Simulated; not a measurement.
# Pb2Au: single points about a listed cell

Aim: see how energy, forces, stress and gap of Pb2Au answer to moves of single atoms, further strains and shifts, swapped elements, distortions that keep the symmetry. Nothing is relaxed unless a step says so.

Computed with an electronic-structure code (DFT PBE, scalar-relativistic, plane waves, PAW, unless a step's input says otherwise).

### 1 Starting point

The structure is orthorhombic, space group Ibam (No. 72). Conventional cell: a = 7.421 Å, b = 7.432 Å, c = 5.715 Å, α = 90.00°, β = 90.00°, γ = 90.00°. Pb (site symmetry m) has 4 Au at 3.14 Å and 3 Pb at 3.35 to 3.43 Å as nearest neighbours. Around Au (site symmetry 222) lie 2 Au at 2.86 Å and 8 Pb at 3.14 Å.

As a file:

```
Pb Au
1.0
    -3.71066    3.71587    2.85763
     3.71066   -3.71587    2.85763
     3.71066    3.71587   -2.85763
Pb Au
4 2
Direct
  0.15966 0.15956 0.31921
  0.65966 0.34044 0.00010
  0.34034 0.65956 0.99990
  0.84034 0.84044 0.68079
  0.75000 0.25000 0.50000
  0.25000 0.75000 0.50000
```

The structure comes from the Materials Project (structure only).

### 2 Reference: the cell as listed

The input, input.yaml:

```yaml
crystal:
  lattice:
    - [-3.7106617028, 3.7158680482, 2.8576328593]
    - [3.7106617028, -3.7158680482, 2.8576328593]
    - [3.7106617028, 3.7158680482, -2.8576328593]
  atoms:
    - { symbol: Pb, position: [0.15965722, 0.15955745, 0.31921467] }
    - { symbol: Pb, position: [0.65965722, 0.34044255, 9.977e-05] }
    - { symbol: Pb, position: [0.34034278, 0.65955745, 0.99990023] }
    - { symbol: Pb, position: [0.84034278, 0.84044255, 0.68078533] }
    - { symbol: Au, position: [0.75, 0.25, 0.5] }
    - { symbol: Au, position: [0.25, 0.75, 0.5] }
basis:
  ecutwfc: 420
kpoints:
  mp_grid: { grid: [8, 8, 8] }
hamiltonian:
  xc: pbe
scf:
  occupations: { method: gaussian, width: 0.1 }
output:
  forces: true
  stress: true
  eigenvalues: true
  populations: true
```

Log, shortened:

```text
Warning: RAYON_NUM_THREADS=1 ignored (pool sized by the plan → 1); use --threads N
[...]
Pseudopotentials: kind: paw
Pseudopotential: Pb, paw, valence charge 14, recommended cutoff 420 eV (normal), Pb.paw
Pseudopotential: Au, paw, valence charge 19, recommended cutoff 420 eV (normal), Au.paw
Functional definition: PBE
[...]
Crystal: 6 atoms, lattice volume = 157.608 Å³
Basis set: ecut = 420 eV, 3065 PW (Γ), exchange–correlation on 80×80×80 points (8 copies of the dense FFT grid, shifted against one another)
Bands: 57, of which v1, the nominal top of the filled ones, is band 47 counted from 1 (46 counted from 0)
Symmetry: 8 space group operations
Space group: Ibam (ITA 72), of the structure as read, at distance tolerance 5.4e-5 Å
k-points: 95 of 512
[...]
SCF iter   1: F=—  HF=-73924.820341 eV  |F-HF|=—  |Δ(HF+E_count)|=         —  Δρ=1.54e-3  dr2=9.03e-3  ethr=1.77e-3  ⟨swp⟩=9.2  Hψ=24366  notcnv=0  defer=36
[...]
SCF iter   7: F=-73924.820989 eV  HF=-73924.820989 eV  |F-HF|=2.62e-9  |Δ(HF+E_count)|=   3.08e-8  Δρ=2.16e-6  dr2=9.13e-9  ethr=1.06e-10  ⟨swp⟩=10.4  Hψ=23469  notcnv=0
[...]
SCF converged after 7 iterations
Free energy (F): -73924.820989 eV
[...]
E sigma→0 (E₀):  -73924.814975 eV
Entropy (-TS):   -0.012026 eV (-2.004 meV/atom)
Fermi energy:    12.798990 eV
[...]
--- Forces (eV/Å), atoms counted from 1 ---
  atom   1  Pb    -0.04838627    -0.04823137     0.00000000
  atom   2  Pb     0.04838627    -0.04823137     0.00000000
  atom   3  Pb    -0.04838627     0.04823137    -0.00000000
  atom   4  Pb     0.04838627     0.04823137     0.00000000
  atom   5  Au     0.00000000    -0.00000000    -0.00000000
  atom   6  Au     0.00000000     0.00000000     0.00000000
[...]
--- Stress (GPa, compression-positive) ---
        1.603728       0.000000       0.000000
        0.000000       1.576727      -0.000000
        0.000000      -0.000000       1.951077
  P = ⅓ Tr σ = 1.7105 GPa (17.105 kbar)
--- Band table (eV; the first three rows and the last of 95) ---
[...]
--- Löwdin populations: 6 sites ---
  site symbol       q [e]
     0     Pb     14.1065
     1     Pb     14.1065
     2     Pb     14.1065
     3     Pb     14.1065
     4     Au     18.6147
     5     Au     18.6147
  spilling = 0.003665 (of n_electrons = 94.000000)
```

Run time: 60 s. Hardware: 1 thread of an Arm CPU, shared host; peak memory 0.76 GiB.

By site:

| atom | Löwdin electrons |
| --- | --- |
| Pb1 | 14.11 |
| Pb2 | 14.11 |
| Pb3 | 14.11 |
| Pb4 | 14.11 |
| Au5 | 18.61 |
| Au6 | 18.61 |

The Löwdin counts miss 0.34 of the 94 electrons, which the atomic orbitals do not span, so they are no charges.

### 3 A change within the space group

What differs from the listed cell: strain xx, yy, zz, yz, xz, xy = -0.1, -2.0, -1.2, +0.0, +0.0, +0.0 %; atoms moved by 0.10 Å root mean square, at most 0.12 Å.

The input, input.yaml:

```yaml
crystal:
  lattice:
    - [-3.705800736, 3.64006434, 2.8226840094]
    - [3.705800736, -3.64006434, 2.8226840094]
    - [3.705800736, 3.64006434, -2.8226840094]
  atoms:
    - { symbol: Pb, position: [0.1514094315, 0.1452699139, 0.2966793453] }
    - { symbol: Pb, position: [0.6514094315, 0.3547300861, 0.0061395176] }
    - { symbol: Pb, position: [0.3485905685, 0.6452699139, 0.9938604824] }
    - { symbol: Pb, position: [0.8485905685, 0.8547300861, 0.7033206547] }
    - { symbol: Au, position: [0.75, 0.25, 0.5] }
    - { symbol: Au, position: [0.25, 0.75, 0.5] }
basis:
  ecutwfc: 420
kpoints:
  mp_grid: { grid: [8, 8, 8] }
hamiltonian:
  xc: pbe
scf:
  occupations: { method: gaussian, width: 0.1 }
output:
  forces: true
  stress: true
  eigenvalues: true
  populations: true
```

Log, shortened:

```text
Warning: RAYON_NUM_THREADS=1 ignored (pool sized by the plan → 1); use --threads N
[...]
[... 4 set-up lines as earlier in the session ...]
[...]
Crystal: 6 atoms, lattice volume = 152.305 Å³
Basis set: ecut = 420 eV, 2989 PW (Γ), exchange–correlation on 80×80×80 points (8 copies of the dense FFT grid, shifted against one another)
Bands: 57, of which v1, the nominal top of the filled ones, is band 47 counted from 1 (46 counted from 0)
[... 1 set-up line as earlier in the session ...]
Space group: Ibam (ITA 72), of the structure as read, at distance tolerance 5.3e-5 Å
k-points: 95 of 512
[...]
SCF iter   1: F=—  HF=-73924.583577 eV  |F-HF|=—  |Δ(HF+E_count)|=         —  Δρ=1.52e-3  dr2=6.18e-3  ethr=1.77e-3  ⟨swp⟩=9.2  Hψ=24716  notcnv=0  defer=53
[...]
Free energy (F): -73924.584868 eV
[...]
E sigma→0 (E₀):  -73924.580037 eV
Entropy (-TS):   -0.009661 eV (-1.610 meV/atom)
Fermi energy:    13.424185 eV
[...]
--- Forces (eV/Å), atoms counted from 1 ---
  atom   1  Pb     0.59836200     0.44756579     0.00000000
  atom   2  Pb    -0.59836200     0.44756579     0.00000000
  atom   3  Pb     0.59836200    -0.44756579    -0.00000000
  atom   4  Pb    -0.59836200    -0.44756579     0.00000000
  atom   5  Au     0.00000000    -0.00000000    -0.00000000
  atom   6  Au     0.00000000     0.00000000     0.00000000
[...]
--- Stress (GPa, compression-positive) ---
        3.710880       0.000000       0.000000
        0.000000       4.518913       0.000000
        0.000000       0.000000       3.504876
  P = ⅓ Tr σ = 3.9116 GPa (39.116 kbar)
--- Band table (eV; the first three rows and the last of 95) ---
[...]
--- Löwdin populations: 6 sites ---
  site symbol       q [e]
     0     Pb     14.1047
     1     Pb     14.1047
     2     Pb     14.1047
     3     Pb     14.1047
     4     Au     18.6100
     5     Au     18.6100
  spilling = 0.003844 (of n_electrons = 94.000000)
```

Run time: 58 s. Hardware: 1 thread of an Arm CPU, shared host; peak memory 0.74 GiB.

Per atom:

| atom | Löwdin electrons |
| --- | --- |
| Pb1 | 14.10 |
| Pb2 | 14.10 |
| Pb3 | 14.10 |
| Pb4 | 14.10 |
| Au5 | 18.61 |
| Au6 | 18.61 |

The Löwdin counts miss 0.36 of the 94 electrons, which the atomic orbitals do not span, so they are no charges.

### 4 A distortion of lower symmetry

What differs from the listed cell: strain xx, yy, zz, yz, xz, xy = +4.0, +2.5, +4.1, +0.0, +0.0, +0.0 %; atoms moved by 0.25 Å root mean square, at most 0.29 Å.

The input, input.yaml:

```yaml
crystal:
  lattice:
    - [-3.8574925864, 3.8099909859, 2.9750529935]
    - [3.8574925864, -3.8099909859, 2.9750529935]
    - [3.8574925864, 3.8099909859, -2.9750529935]
  atoms:
    - { symbol: Pb, position: [0.200929957, 0.2023530108, 0.3525635316] }
    - { symbol: Pb, position: [0.700929957, 0.3483664255, -0.0014230538] }
    - { symbol: Pb, position: [0.3497894792, 0.7023530108, 1.0014230538] }
    - { symbol: Pb, position: [0.8497894792, 0.8483664255, 0.6474364684] }
    - { symbol: Au, position: [0.6992805637, 0.1992805637, 0.5] }
    - { symbol: Au, position: [0.1992805637, 0.6992805637, 0.5] }
basis:
  ecutwfc: 420
kpoints:
  mp_grid: { grid: [8, 8, 8] }
hamiltonian:
  xc: pbe
scf:
  occupations: { method: gaussian, width: 0.1 }
output:
  forces: true
  stress: true
  eigenvalues: true
  populations: true
```

Log, shortened:

```text
Warning: RAYON_NUM_THREADS=1 ignored (pool sized by the plan → 1); use --threads N
[...]
[... 4 set-up lines as earlier in the session ...]
[...]
Crystal: 6 atoms, lattice volume = 174.898 Å³
Basis set: ecut = 420 eV, 3417 PW (Γ), exchange–correlation on 90×90×90 points (8 copies of the dense FFT grid, shifted against one another)
Bands: 57, of which v1, the nominal top of the filled ones, is band 47 counted from 1 (46 counted from 0)
Symmetry: 4 space group operations
Space group: Iba2 (ITA 45), of the structure as read, at distance tolerance 5.6e-5 Å
k-points: 95 of 512 (time reversal used)
[...]
Free energy (F): -73924.377340 eV
[...]
E sigma→0 (E₀):  -73924.370484 eV
Entropy (-TS):   -0.013712 eV (-2.285 meV/atom)
Fermi energy:    11.065236 eV
[...]
--- Forces (eV/Å), atoms counted from 1 ---
  atom   1  Pb    -0.32933897    -0.32444583    -0.18482132
  atom   2  Pb     0.32933897    -0.32444583    -0.18482132
  atom   3  Pb    -0.32933897     0.32444583    -0.18482132
  atom   4  Pb     0.32933897     0.32444583    -0.18482132
  atom   5  Au     0.00000000     0.00000000     0.36964374
  atom   6  Au     0.00000000     0.00000000     0.36964374
[...]
--- Stress (GPa, compression-positive) ---
       -1.570352       0.000000      -0.000000
        0.000000      -1.415086      -0.000000
       -0.000000      -0.000000      -1.509113
  P = ⅓ Tr σ = -1.4982 GPa (-14.982 kbar)
--- Band table (eV; the first three rows and the last of 95) ---
[...]
--- Löwdin populations: 6 sites ---
  site symbol       q [e]
     0     Pb     14.0927
     1     Pb     14.0927
     2     Pb     14.0927
     3     Pb     14.0927
     4     Au     18.6600
     5     Au     18.6600
  spilling = 0.003290 (of n_electrons = 94.000000)
```

It took 1.7 min on 1 thread of an Arm CPU, shared host; peak memory 0.83 GiB.

By site:

| atom | Löwdin electrons |
| --- | --- |
| Pb1 | 14.09 |
| Pb2 | 14.09 |
| Pb3 | 14.09 |
| Pb4 | 14.09 |
| Au5 | 18.66 |
| Au6 | 18.66 |

The Löwdin counts miss 0.31 of the 94 electrons, which the atomic orbitals do not span, so they are no charges.

Sizes of the forces (eV/Å): Pb1 0.50, Pb2 0.50, Pb3 0.50, Pb4 0.50, Au5 0.37, Au6 0.37.

(Part 1 of 2 ends here.)
